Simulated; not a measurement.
# BPt: one candidate of a structure search

Aim: relax a trial structure of BPt and see where it ends.

Program: an electronic-structure code. Level of theory: DFT PBE, scalar-relativistic, plane waves, PAW. These are calculated values, not measurements.

## (1) Starting point

It takes space group P4/mmm (No. 123, tetragonal). The conventional cell has a = 2.567 Å, b = 2.567 Å, c = 3.491 Å, α = 90.00°, β = 90.00°, γ = 90.00°. B (site symmetry 4/mmm) is surrounded by 8 Pt at 2.52 Å and 4 B at 2.57 Å. Around Pt (site symmetry 4/mmm) lie 8 B at 2.52 Å and 4 Pt at 2.57 Å.

Structure file:

```xyz
2
Lattice="2.5666 0.0000 0.0000 0.0000 2.5666 0.0000 0.0000 0.0000 3.4910" Properties=species:S:1:pos:R:3 pbc="T T T"
B     1.2833    1.2833    1.7455
Pt    0.0000    0.0000    0.0000
```

The cell is invented: species swapped into a database cell of ZrHg (P4/mmm, No. 123), with B on the Zr sites and Pt on the Hg sites. Its size is a rough estimate.

## (2) The guess as it stands, on a coarse mesh

input.yaml reads:

```yaml
crystal:
  lattice:
    - [2.56664207, 0.0, 0.0]
    - [0.0, 2.56664207, 0.0]
    - [0.0, 0.0, 3.49095784]
  atoms:
    - { symbol: B, position: [0.5, 0.5, 0.5] }
    - { symbol: Pt, position: [0.0, 0.0, 0.0] }
basis:
  ecutwfc: 420
kpoints:
  mp_grid: { grid: [6, 6, 6] }
hamiltonian:
  xc: pbe
scf:
  occupations: { method: gaussian, width: 0.1 }
  lower_state_search: "off"
output:
  forces: true
  stress: true
  eigenvalues: true
```

Command:

```console
$ dft run input.yaml --threads 1 --pin off --max-ram 2048MiB --backend cpu --events-out ev --progress --plain --runs-dir out
```

Output, cut to the lines that bear on the results:

```text
[...]
SCF converged after 6 iterations
Free energy (F): -12677.227870 eV
[...]
E sigma→0 (E₀):  -12677.224936 eV
Entropy (-TS):   -0.005868 eV (-2.934 meV/atom)
Fermi energy:    19.621587 eV
[...]
--- Forces (eV/Å), atoms counted from 1 ---
  atom   1  B      0.00000000     0.00000000     0.00000000
  atom   2  Pt    -0.00000000     0.00000000     0.00000000
[...]
--- Stress (GPa, compression-positive) ---
       16.683628       0.000000       0.000000
        0.000000      16.683628       0.000000
        0.000000       0.000000     -28.174714
  P = ⅓ Tr σ = 1.7308 GPa (17.308 kbar)
--- Band table (eV; the first three rows and the last of 40) ---
  k-point 0: bands = ["-79.9210", "-34.0977", "-33.9425", "-33.9425", "6.2404", "12.0830", "12.4089", "17.0729", "17.2803", "17.2803", "18.5845", "23.4007", "23.4007", "25.0041", "34.4558"]
[...]
```

Run time: 0.43 s. Hardware: 1 thread of AMD EPYC 9R45 (Zen 5), shared host; peak memory 0.33 GiB.

From the probe: pressure 1.7 GPa, largest force 0.00 eV/Å, gap on this mesh none (metal). The coarse relaxation is skipped.

## (3) Full relaxation

Edit input.yaml of step 2 so:

```diff
@@ -11,3 +11,3 @@
 kpoints:
-  mp_grid: { grid: [6, 6, 6] }
+  mp_grid: { grid: [22, 22, 16] }
 hamiltonian:
@@ -16,3 +16,2 @@
   occupations: { method: gaussian, width: 0.1 }
-  lower_state_search: "off"
 output:
@@ -21 +20,10 @@
   eigenvalues: true
+  write_density: true
+  write_potential: true
+  elf: true
+  volumetric_format: npy
+relax:
+  adjacent_minimum: "off"
+  f_tol: 0.01
+  max_steps: 80
+  cell: { stress_tol: 0.05 }
```

Command:

```console
$ dft run input.yaml --threads 1 --pin off --max-ram 2048MiB --backend cpu --events-out ev --progress --plain --runs-dir out
```

Output:

```text
Warning: RAYON_NUM_THREADS=1 ignored (pool sized by the plan → 1); use --threads N
Engine: dft, x86_64-unknown-linux-gnu
Pseudopotentials: kind: paw
Pseudopotential: B, paw, valence charge 3, recommended cutoff 420 eV (normal), B.paw
Pseudopotential: Pt, paw, valence charge 18, recommended cutoff 420 eV (normal), Pt.paw
Functional definition: PBE
  parameter kappa = 0.804
  parameter beta = 0.06672455060314922
  exchange = pbe_x(kappa = kappa, mu = beta*pi^2/3)
  correlation = pbe_c(beta = beta)
Crystal: 2 atoms, lattice volume = 22.997 Å³
Basis set: ecut = 420 eV, 447 PW (Γ), exchange–correlation on 36×36×48 points (8 copies of the dense FFT grid, shifted against one another)
Bands: 15, of which v1, the nominal top of the filled ones, is band 11 counted from 1 (10 counted from 0)
Symmetry: 16 space group operations
Space group: P4/mmm (ITA 123), of the structure as read, at distance tolerance 2.8e-5 Å
k-points: 702 of 7744
Non-local potential: B, projectors of the file, l = 0: 2, l = 1: 2, l = 2: 1
Non-local potential: Pt, projectors of the file, l = 0: 3, l = 1: 2, l = 2: 2, l = 3: 1
PAW form: soft (Blöchl's): semilocal exchange-correlation on the pseudo side does not see the compensation charge
PAW one-centre angular grid: B, 110 points (default); XC on 64 Gauss nodes
PAW one-centre angular grid: Pt, 590 points (default); XC on 64 Gauss nodes
Initial density: superposition of atomic densities (neutral atoms: chi_scale 0, normalization atom), corrected by the library's trained network
Initial wavefunctions: pseudopotential atomic-orbital guess
Functional: x = pbe(κ = 0.804, μ = 0.2195149727645171), c = pbe(β = 0.06672455060314922)
SCF iter   1: F=—  HF=-12677.209907 eV  |F-HF|=—  |Δ(HF+E_count)|=         —  Δρ=5.35e-3  dr2=3.07e-3  ethr=1.77e-3  ⟨swp⟩=4.8  Hψ=48042  notcnv=0
preconditioner: auto → none  [metal: Δε(μ)=0.008 eV  Ē_g=10.627 eV  σ=0.100 eV  W_gap=0.05  n_scr=6 (ndim 8)  ℏωp=27.9 eV  f_vac=0.000  D(μ)=0.87/eV (n_scr^D=6)  sad-step TF]
SCF iter   2: F=—  HF=-12677.210629 eV  |F-HF|=—  |Δ(HF+E_count)|=   7.22e-4  Δρ=2.88e-3  dr2=1.11e-3  ethr=1.46e-5  ⟨swp⟩=2.2  Hψ=19721  notcnv=0
SCF iter   3: F=—  HF=-12677.210488 eV  |F-HF|=—  |Δ(HF+E_count)|=   1.41e-4  Δρ=2.31e-4  dr2=9.44e-6  ethr=5.26e-6  ⟨swp⟩=2.3  Hψ=16787  notcnv=0
SCF iter   4: F=—  HF=-12677.210465 eV  |F-HF|=—  |Δ(HF+E_count)|=   2.31e-5  Δρ=3.10e-5  dr2=1.15e-7  ethr=4.50e-8  ⟨swp⟩=2.3  Hψ=14257  notcnv=0
iter 5 did not close the SCF: its close was put off for the readings that it lacked (scf_convergence_deferred on its scf_iter line)
SCF iter   5: F=-12677.210465 eV  HF=-12677.210465 eV  |F-HF|=6.79e-9  |Δ(HF+E_count)|=   1.93e-8  Δρ=7.16e-6  dr2=9.17e-9  ethr=5.48e-10  ⟨swp⟩=2.1  Hψ=16636  notcnv=0
SCF iter   6: F=-12677.210465 eV  HF=-12677.210465 eV  |F-HF|=9.46e-11  |Δ(HF+E_count)|=   1.58e-9  Δρ=1.39e-6  dr2=2.78e-10  ethr=4.37e-11  ⟨swp⟩=5.0  Hψ=53042  notcnv=0
SCF 1 converged in 6 iterations: F = -12677.210465 eV  dr2 = 2.78e-10
relax step   1: F+E_penalty+E_count = -12677.21046459 eV  Δ(F+E_penalty+E_count) = +0.000e0 eV  max|allowed force component| = 3.353e-30 eV/Å  Δτ_max = 0.0000 Å  P = +1.740 GPa  Ω = 22.997 Å³  (6 SCF iters, dr2 threshold 1.00e-7 eV, accepted)
Initial density: handed on by an earlier stage of this run
Initial wavefunctions: those handed on with the density
iter 1 solved again at ethr=1.56e-4 eV; its pass at ethr=3.10e-3 eV (dr2=3.28e-2 eV) is discarded
SCF iter   1: F=—  HF=-12677.484774 eV  |F-HF|=—  |Δ(HF+E_count)|=         —  Δρ=1.10e-2  dr2=3.21e-2  ethr=1.56e-4  ⟨swp⟩=1.0  Hψ=69654  notcnv=0
preconditioner: auto → none  [metal: Δε(μ)=0.007 eV  Ē_g=10.669 eV  σ=0.100 eV  W_gap=0.04  n_scr=6 (ndim 8)  ℏωp=27.9 eV  f_vac=0.000  D(μ)=1.34/eV (n_scr^D=14)]
SCF iter   2: F=—  HF=-12677.479654 eV  |F-HF|=—  |Δ(HF+E_count)|=   5.12e-3  Δρ=4.57e-3  dr2=3.69e-3  ethr=1.53e-4  ⟨swp⟩=1.0  Hψ=10531  notcnv=0
SCF iter   3: F=—  HF=-12677.478931 eV  |F-HF|=—  |Δ(HF+E_count)|=   7.23e-4  Δρ=9.05e-4  dr2=1.46e-4  ethr=1.76e-5  ⟨swp⟩=1.0  Hψ=10561  notcnv=0
SCF iter   4: F=—  HF=-12677.478889 eV  |F-HF|=—  |Δ(HF+E_count)|=   4.15e-5  Δρ=9.87e-5  dr2=5.91e-7  ethr=6.96e-7  ⟨swp⟩=1.4  Hψ=11702  notcnv=0
iter 5 did not close the SCF: its close was put off for the readings that it lacked (scf_convergence_deferred on its scf_iter line)
SCF iter   5: F=-12677.478889 eV  HF=-12677.478889 eV  |F-HF|=1.35e-9  |Δ(HF+E_count)|=   3.14e-7  Δρ=1.74e-5  dr2=2.90e-8  ethr=2.81e-9  ⟨swp⟩=2.2  Hψ=17427  notcnv=0
SCF iter   6: F=-12677.478889 eV  HF=-12677.478889 eV  |F-HF|=1.44e-10  |Δ(HF+E_count)|=   5.50e-9  Δρ=2.26e-6  dr2=6.08e-10  ethr=1.38e-10  ⟨swp⟩=4.8  Hψ=53993  notcnv=0
the search or the solves at the SCF's close seem to have found levels that the self-consistency loop had missed (the run counts 2). By its estimate they hold under 1e-12 electrons; where the run keeps them, the occupations were computed again with them
SCF 2 converged in 6 iterations: F = -12677.478889 eV  dr2 = 6.08e-10
relax step   2: F+E_penalty+E_count = -12677.47888946 eV  Δ(F+E_penalty+E_count) = -2.684e-1 eV  max|allowed force component| = 4.930e-32 eV/Å  Δτ_max = 0.0000 Å  P = -3.721 GPa  Ω = 22.997 Å³  energy of the carried Pulay correction = +1.551e-5 eV  (6 SCF iters, dr2 threshold 2.00e-7 eV, accepted)
Crystal: 2 atoms, lattice volume = 22.176 Å³
Basis set: ecut = 420 eV, 431 PW (Γ), exchange–correlation on 36×36×48 points (8 copies of the dense FFT grid, shifted against one another)
iter 1 solved again at ethr=2.62e-4 eV; its pass at ethr=3.10e-3 eV (dr2=5.50e-2 eV) is discarded
SCF iter   1: F=—  HF=-12677.633862 eV  |F-HF|=—  |Δ(HF+E_count)|=         —  Δρ=1.33e-2  dr2=5.42e-2  ethr=2.62e-4  ⟨swp⟩=1.0  Hψ=65829  notcnv=0
preconditioner: auto → none  [metal: Δε(μ)=0.004 eV  Ē_g=11.065 eV  σ=0.100 eV  W_gap=0.02  n_scr=6 (ndim 8)  ℏωp=28.4 eV  f_vac=0.000  D(μ)=1.42/eV (n_scr^D=18)]
SCF iter   2: F=—  HF=-12677.624801 eV  |F-HF|=—  |Δ(HF+E_count)|=   9.06e-3  Δρ=5.76e-3  dr2=7.65e-3  ethr=2.58e-4  ⟨swp⟩=1.0  Hψ=10530  notcnv=0
SCF iter   3: F=—  HF=-12677.623105 eV  |F-HF|=—  |Δ(HF+E_count)|=   1.70e-3  Δρ=8.61e-4  dr2=1.77e-4  ethr=3.64e-5  ⟨swp⟩=1.1  Hψ=10616  notcnv=0
SCF iter   4: F=—  HF=-12677.623056 eV  |F-HF|=—  |Δ(HF+E_count)|=   4.90e-5  Δρ=1.23e-4  dr2=9.09e-7  ethr=8.45e-7  ⟨swp⟩=1.7  Hψ=12397  notcnv=0
iter 5 did not close the SCF: its close was put off for the readings that it lacked (scf_convergence_deferred on its scf_iter line)
SCF iter   5: F=-12677.623057 eV  HF=-12677.623057 eV  |F-HF|=2.20e-8  |Δ(HF+E_count)|=   8.98e-7  Δρ=1.68e-5  dr2=4.53e-8  ethr=4.33e-9  ⟨swp⟩=2.4  Hψ=16715  notcnv=0
SCF iter   6: F=-12677.623057 eV  HF=-12677.623057 eV  |F-HF|=3.82e-10  |Δ(HF+E_count)|=   1.00e-9  Δρ=2.09e-6  dr2=7.30e-10  ethr=2.16e-10  ⟨swp⟩=5.0  Hψ=54186  notcnv=0
the search or the solves at the SCF's close seem to have found levels that the self-consistency loop had missed (the run counts 3). By its estimate they hold under 1e-12 electrons; where the run keeps them, the occupations were computed again with them
SCF 3 converged in 6 iterations: F = -12677.623057 eV  dr2 = 7.30e-10
relax step   3: F+E_penalty+E_count = -12677.62305730 eV  Δ(F+E_penalty+E_count) = -1.442e-1 eV  max|allowed force component| = 4.930e-32 eV/Å  Δτ_max = 0.0000 Å  P = +2.408 GPa  Ω = 22.176 Å³  energy of the carried Pulay correction = +7.455e-4 eV  (6 SCF iters, dr2 threshold 2.00e-7 eV, accepted)
[... from here on, the SCF cycles and remarks between the steps are left out ...]
relax step   4: F+E_penalty+E_count = -12677.70820511 eV  Δ(F+E_penalty+E_count) = -8.515e-2 eV  max|allowed force component| = 1.972e-30 eV/Å  Δτ_max = 0.0000 Å  P = +3.735 GPa  Ω = 21.884 Å³  energy of the carried Pulay correction = +1.021e-3 eV  (6 SCF iters, dr2 threshold 2.00e-7 eV, accepted)
relax step   5: F+E_penalty+E_count = -12677.73145788 eV  Δ(F+E_penalty+E_count) = -2.325e-2 eV  max|allowed force component| = 3.451e-31 eV/Å  Δτ_max = 0.0000 Å  P = +0.102 GPa  Ω = 22.148 Å³  energy of the carried Pulay correction = +7.933e-4 eV  (6 SCF iters, dr2 threshold 2.00e-7 eV, accepted)
relax step   6: F+E_penalty+E_count = -12677.73791658 eV  Δ(F+E_penalty+E_count) = -6.459e-3 eV  max|allowed force component| = 2.367e-30 eV/Å  Δτ_max = 0.0000 Å  P = +0.624 GPa  Ω = 22.087 Å³  energy of the carried Pulay correction = +8.549e-4 eV  (6 SCF iters, dr2 threshold 2.00e-7 eV, accepted)
relax step   7: F+E_penalty+E_count = -12677.73804625 eV  Δ(F+E_penalty+E_count) = -1.297e-4 eV  max|allowed force component| = 9.861e-32 eV/Å  Δτ_max = 0.0000 Å  P = +0.002 GPa  Ω = 22.137 Å³  energy of the carried Pulay correction = +8.105e-4 eV  (6 SCF iters, dr2 threshold 2.00e-7 eV, accepted)
relax step   8: F+E_penalty+E_count = -12677.74144129 eV  Δ(F+E_penalty+E_count) = -3.395e-3 eV  max|allowed force component| = 2.465e-31 eV/Å  Δτ_max = 0.0000 Å  P = +0.225 GPa  Ω = 22.137 Å³  stress off target by 3.80e-1 GPa  SCF on the basis re-selected at this cell (its energy is not comparable with the rows above)  (6 SCF iters)
relax step   9: F+E_penalty+E_count = -12677.74158678 eV  Δ(F+E_penalty+E_count) = -1.455e-4 eV  max|allowed force component| = 2.958e-31 eV/Å  Δτ_max = 0.0000 Å  P = +0.097 GPa  Ω = 22.148 Å³  energy of the carried Pulay correction = -9.702e-6 eV  (6 SCF iters, dr2 threshold 2.00e-7 eV, accepted)
relax step  10: F+E_penalty+E_count = -12677.74158142 eV  Δ(F+E_penalty+E_count) = +5.360e-6 eV  max|allowed force component| = 9.861e-32 eV/Å  Δτ_max = 0.0000 Å  P = -0.008 GPa  Ω = 22.157 Å³  energy of the carried Pulay correction = -1.761e-5 eV  (6 SCF iters, accepted)
iter 1 solved again at ethr=7.08e-9 eV; its pass at ethr=3.10e-3 eV (dr2=1.49e-6 eV) is discarded
SCF iter   1: F=—  HF=-12677.741603 eV  |F-HF|=—  |Δ(HF+E_count)|=         —  Δρ=3.38e-5  dr2=1.04e-8  ethr=7.08e-9  ⟨swp⟩=3.1  Hψ=78074  notcnv=0
SCF iter   2: F=—  HF=-12677.741601 eV  |F-HF|=—  |Δ(HF+E_count)|=   2.18e-6  Δρ=1.67e-5  dr2=2.15e-9  ethr=4.95e-11  ⟨swp⟩=2.2  Hψ=16865  notcnv=0
SCF iter   3: F=—  HF=-12677.741601 eV  |F-HF|=—  |Δ(HF+E_count)|=   1.02e-7  Δρ=1.73e-6  dr2=3.54e-11  ethr=1.02e-11  ⟨swp⟩=2.4  Hψ=14225  notcnv=0
iter 4 did not close the SCF: its close was put off for the readings that it lacked (scf_convergence_deferred on its scf_iter line)
SCF iter   4: F=-12677.741601 eV  HF=-12677.741601 eV  |F-HF|=9.09e-12  |Δ(HF+E_count)|=   1.10e-9  Δρ=1.27e-7  dr2=8.80e-13  ethr=1.00e-12  ⟨swp⟩=1.0  Hψ=10530  notcnv=0
iter 5 did not close the SCF: its close was put off for the readings that it lacked (scf_convergence_deferred on its scf_iter line)
SCF iter   5: F=-12677.741601 eV  HF=-12677.741601 eV  |F-HF|=0.00e0  |Δ(HF+E_count)|=    0.00e0  Δρ=1.46e-8  dr2=1.16e-14  ethr=1.00e-12  ⟨swp⟩=1.0  Hψ=10530  notcnv=0
iter 6 did not close the SCF: its close was put off for the readings that it lacked (scf_convergence_deferred on its scf_iter line)
SCF iter   6: F=-12677.741601 eV  HF=-12677.741601 eV  |F-HF|=3.64e-12  |Δ(HF+E_count)|=  5.46e-12  Δρ=2.45e-9  dr2=4.38e-16  ethr=1.00e-12  ⟨swp⟩=1.0  Hψ=10530  notcnv=0
iter 7 did not close the SCF: its close was put off for the readings that it lacked (scf_convergence_deferred on its scf_iter line)
SCF iter   7: F=-12677.741601 eV  HF=-12677.741601 eV  |F-HF|=5.46e-12  |Δ(HF+E_count)|=  5.46e-12  Δρ=5.24e-10  dr2=2.34e-17  ethr=1.00e-12  ⟨swp⟩=1.0  Hψ=10530  notcnv=0
SCF iter   8: F=-12677.741601 eV  HF=-12677.741601 eV  |F-HF|=1.46e-11  |Δ(HF+E_count)|=  7.28e-12  Δρ=7.30e-11  dr2=2.11e-19  ethr=1.00e-12  ⟨swp⟩=1.2  Hψ=24019  notcnv=0
SCF 11 converged in 8 iterations: F = -12677.741601 eV  dr2 = 2.11e-19
relax step  11: F+E_penalty+E_count = -12677.74160099 eV  Δ(F+E_penalty+E_count) = -1.957e-5 eV  max|allowed force component| = 4.930e-32 eV/Å  Δτ_max = 0.0000 Å  P = -0.008 GPa  Ω = 22.157 Å³  stress off target by 1.28e-2 GPa  SCF on the basis re-selected at this cell (its energy is not comparable with the rows above)  (8 SCF iters)
basis re-selected at this cell: Δ(F+E_penalty+E_count) = -1.957e-5 eV, ΔP = +0.001 GPa vs the last step (what re-selecting the basis moved, of the pressure what is left beyond the Pulay correction that the steps carried, after the strain that the cell walked since its last selection, with what the two solves' SCF thresholds leave and, on support functions, any second-order correction that the steps lacked; it is no measure of the basis error at this ecutwfc). This SCF's stress stands 1.28e-2 GPa from its target on what of the cell is left free (relax.cell.stress_tol is 5.00e-2 GPa) and its largest allowed force component is 4.93e-32 eV/Å (relax.f_tol is 1.00e-2 eV/Å): within both
SCF converged after 8 iterations
Free energy (F): -12677.741601 eV
Harris-Foulkes:  -12677.741601 eV  (|F-HF|=1.46e-11)
Internal energy: -12677.735195 eV  (E = F + TS)
E sigma→0 (E₀):  -12677.738398 eV
Entropy (-TS):   -0.006406 eV (-3.203 meV/atom)
Fermi energy:    20.317262 eV
--- Per-component energies (eV) ---
  E_band       = -162.120013
  E_kinetic    = 681.874811
  E_local      = -1778.423808  (includes V_loc(G=0)·N_el)
  E_nonlocal   = 211.091029
  E_hartree    = 677.193823
  E_xc         = -293.250635
  E_vxc        = -340.261185  (∫ρ·V_xc dr)
  E_paw        = -9532.259773  (= ΣΔE_a)
  E_vpaw       = -290.788692  (= ΣTr[D̂ρ^β])
  E_aug_tail   = 0.000186  (compensation charges beyond the density's cutoff)
  E_ewald      = -2643.960830
  E_smearing   = -0.006406  (= −TS)
  E_closure    = 0.000000  (closes the sum)
  Σ components = -12677.741601   (vs F -12677.741601, Δ=0.00e0)
--- Forces (eV/Å), atoms counted from 1 ---
  atom   1  B      0.00000000    -0.00000000     0.00000000
  atom   2  Pt     0.00000000    -0.00000000     0.00000000
  max |Σ_I F_I| component: 2.96e-31 eV/Å
--- Stress (GPa, compression-positive) ---
       -0.005236       0.000000       0.000000
        0.000000      -0.005236       0.000000
        0.000000       0.000000      -0.012796
  P = ⅓ Tr σ = -0.0078 GPa (-0.078 kbar)
--- Band table (eV; the first three rows and the last of 702) ---
  k-point 0: bands = ["-79.1395", "-33.2847", "-33.2844", "-33.2844", "6.7633", "13.6560", "13.6595", "18.0445", "18.0490", "18.0490", "21.8114", "21.8114", "21.8291", "28.8447", "34.9005"]
  k-point 1: bands = ["-79.1391", "-33.2935", "-33.2837", "-33.2837", "6.8468", "13.6813", "13.6935", "17.8753", "17.8753", "18.0528", "21.5913", "22.0333", "22.0333", "28.9968", "34.6108"]
  k-point 2: bands = ["-79.1381", "-33.3184", "-33.2816", "-33.2816", "7.0935", "13.7441", "13.7831", "17.4565", "17.4565", "18.0765", "21.0077", "22.5967", "22.5967", "29.3415", "33.8889"]
  k-point 701: bands = ["-79.1115", "-33.4633", "-33.4610", "-33.4610", "12.1542", "12.1542", "12.1569", "17.2640", "19.6871", "19.6929", "24.9448", "24.9448", "24.9451", "25.6009", "25.6079"]
--- Relaxed structure (9 steps of the walk, 9 accepted, 2 SCFs on fresh bases) ---
  F+E_penalty+E_count = -12677.74160099 eV   max|allowed force component| = 4.930e-32 eV/Å   (the final SCF, on the basis selected at the relaxed cell)
  cell:  # Å, volume = 22.1574 Å³
    - [2.8094112614992075, 2.172821584553596e-34, 0.0]
    - [2.6073859014643155e-34, 2.8094112614992075, 0.0]
    - [0.0, 0.0, 2.807293121309502]
  atoms:
    - { symbol: B, position: [0.5, 0.5, 0.5] }
    - { symbol: Pt, position: [-3.9806589391745595e-34, -5.4225921395170954e-36, 0.0] }
```

Run time: 58 s. Hardware: 1 thread of AMD EPYC 9R45 (Zen 5), shared host; peak memory 0.58 GiB.

Relaxation path:

```csv
step,energy from step 1 (eV/cell),largest force component (eV/Å),pressure (GPa),volume (Å³)
1,0.0000,0.0000,1.74,23.00
2,-0.2684,0.0000,-3.72,23.00
3,-0.4126,0.0000,2.41,22.18
4,-0.4977,0.0000,3.73,21.88
5,-0.5210,0.0000,0.10,22.15
6,-0.5275,0.0000,0.62,22.09
7,-0.5276,0.0000,0.00,22.14
8,-0.5310,0.0000,0.22,22.14
9,-0.5311,0.0000,0.10,22.15
10,-0.5311,0.0000,-0.01,22.16
11,-0.5311,0.0000,-0.01,22.16
```

Step 1 is the start. Steps 8, 11 each repeat the geometry before them on a plane-wave basis chosen anew, so the energy can jump there without any move.

|  | before | after | change |
| --- | --- | --- | --- |
| a (Å) | 2.567 | 2.809 | +9.5 % |
| b (Å) | 2.567 | 2.809 | +9.5 % |
| c (Å) | 3.491 | 2.807 | -19.6 % |
| volume (Å³/atom) | 11.50 | 11.08 | -3.7 % |
| shortest distance (Å) | 2.518 | 2.432 | -3.4 % |
| space group (0.01 Å) | P4/mmm | Pm-3m | changed |

Forces and stress were held to the start's 16 operations: a distortion of lower symmetry was not tested.

Density in a lattice plane of the grid's cell (edges 2.81 and 2.81 Å, at 0.500 of the third edge), which holds B.

Ten even steps from '0' (0.20 e/Å³) to '9' (0.58 e/Å³):
```
443322110000000001122334
333322211111111111222333
333222222222222222222233
222222333444444433322222
111223445666766654432211
111223467888888876432211
001124578999999987542110
000134689998789998643100
000134689874447898643100
000134789863336898743100
000134689874447898643100
000134689998789998643100
001124578999999987542110
111223467888888876432211
111223445666766654432211
222222333444444433322222
333222222222222222222233
333322211111111111222333
443322110000000001122334
443322110000000001122334
```
Columns run along the first of these edges and rows up along the second, over one cell in 24 and 20 even steps from the bottom left corner. Atoms in the plane (fractional): B at (0.50, 0.50).

ELF in the same plane.

Values, 12 rows by 12 columns:
```
0.23 0.24 0.25 0.26 0.27 0.28 0.28 0.28 0.27 0.26 0.25 0.24
0.23 0.25 0.29 0.36 0.43 0.45 0.46 0.45 0.43 0.36 0.29 0.25
0.23 0.26 0.36 0.50 0.59 0.58 0.55 0.58 0.59 0.50 0.36 0.26
0.21 0.27 0.43 0.59 0.62 0.46 0.36 0.46 0.62 0.59 0.43 0.27
0.20 0.28 0.45 0.58 0.46 0.17 0.06 0.17 0.46 0.58 0.45 0.28
0.20 0.27 0.46 0.55 0.36 0.06 0.00 0.06 0.36 0.55 0.46 0.27
0.20 0.28 0.45 0.58 0.46 0.17 0.06 0.17 0.46 0.58 0.45 0.28
0.21 0.27 0.43 0.59 0.62 0.46 0.36 0.46 0.62 0.59 0.43 0.27
0.23 0.26 0.36 0.50 0.59 0.58 0.55 0.58 0.59 0.50 0.36 0.26
0.23 0.25 0.29 0.36 0.43 0.45 0.46 0.45 0.43 0.36 0.29 0.25
0.23 0.24 0.25 0.26 0.27 0.28 0.28 0.28 0.27 0.26 0.25 0.24
0.23 0.23 0.23 0.23 0.21 0.20 0.20 0.20 0.21 0.23 0.23 0.23
```
Columns run along the first of these edges and rows up along the second, over one cell in 12 and 12 even steps from the bottom left corner. Atoms in the plane (fractional): B at (0.50, 0.50).

Both are smooth fields of the valence electrons: close to the nuclei they are not physical.

Outside the cores ELF peaks at 0.67 on the B–Pt line, 0.8 Å from B.

[end of part 1 of 2]
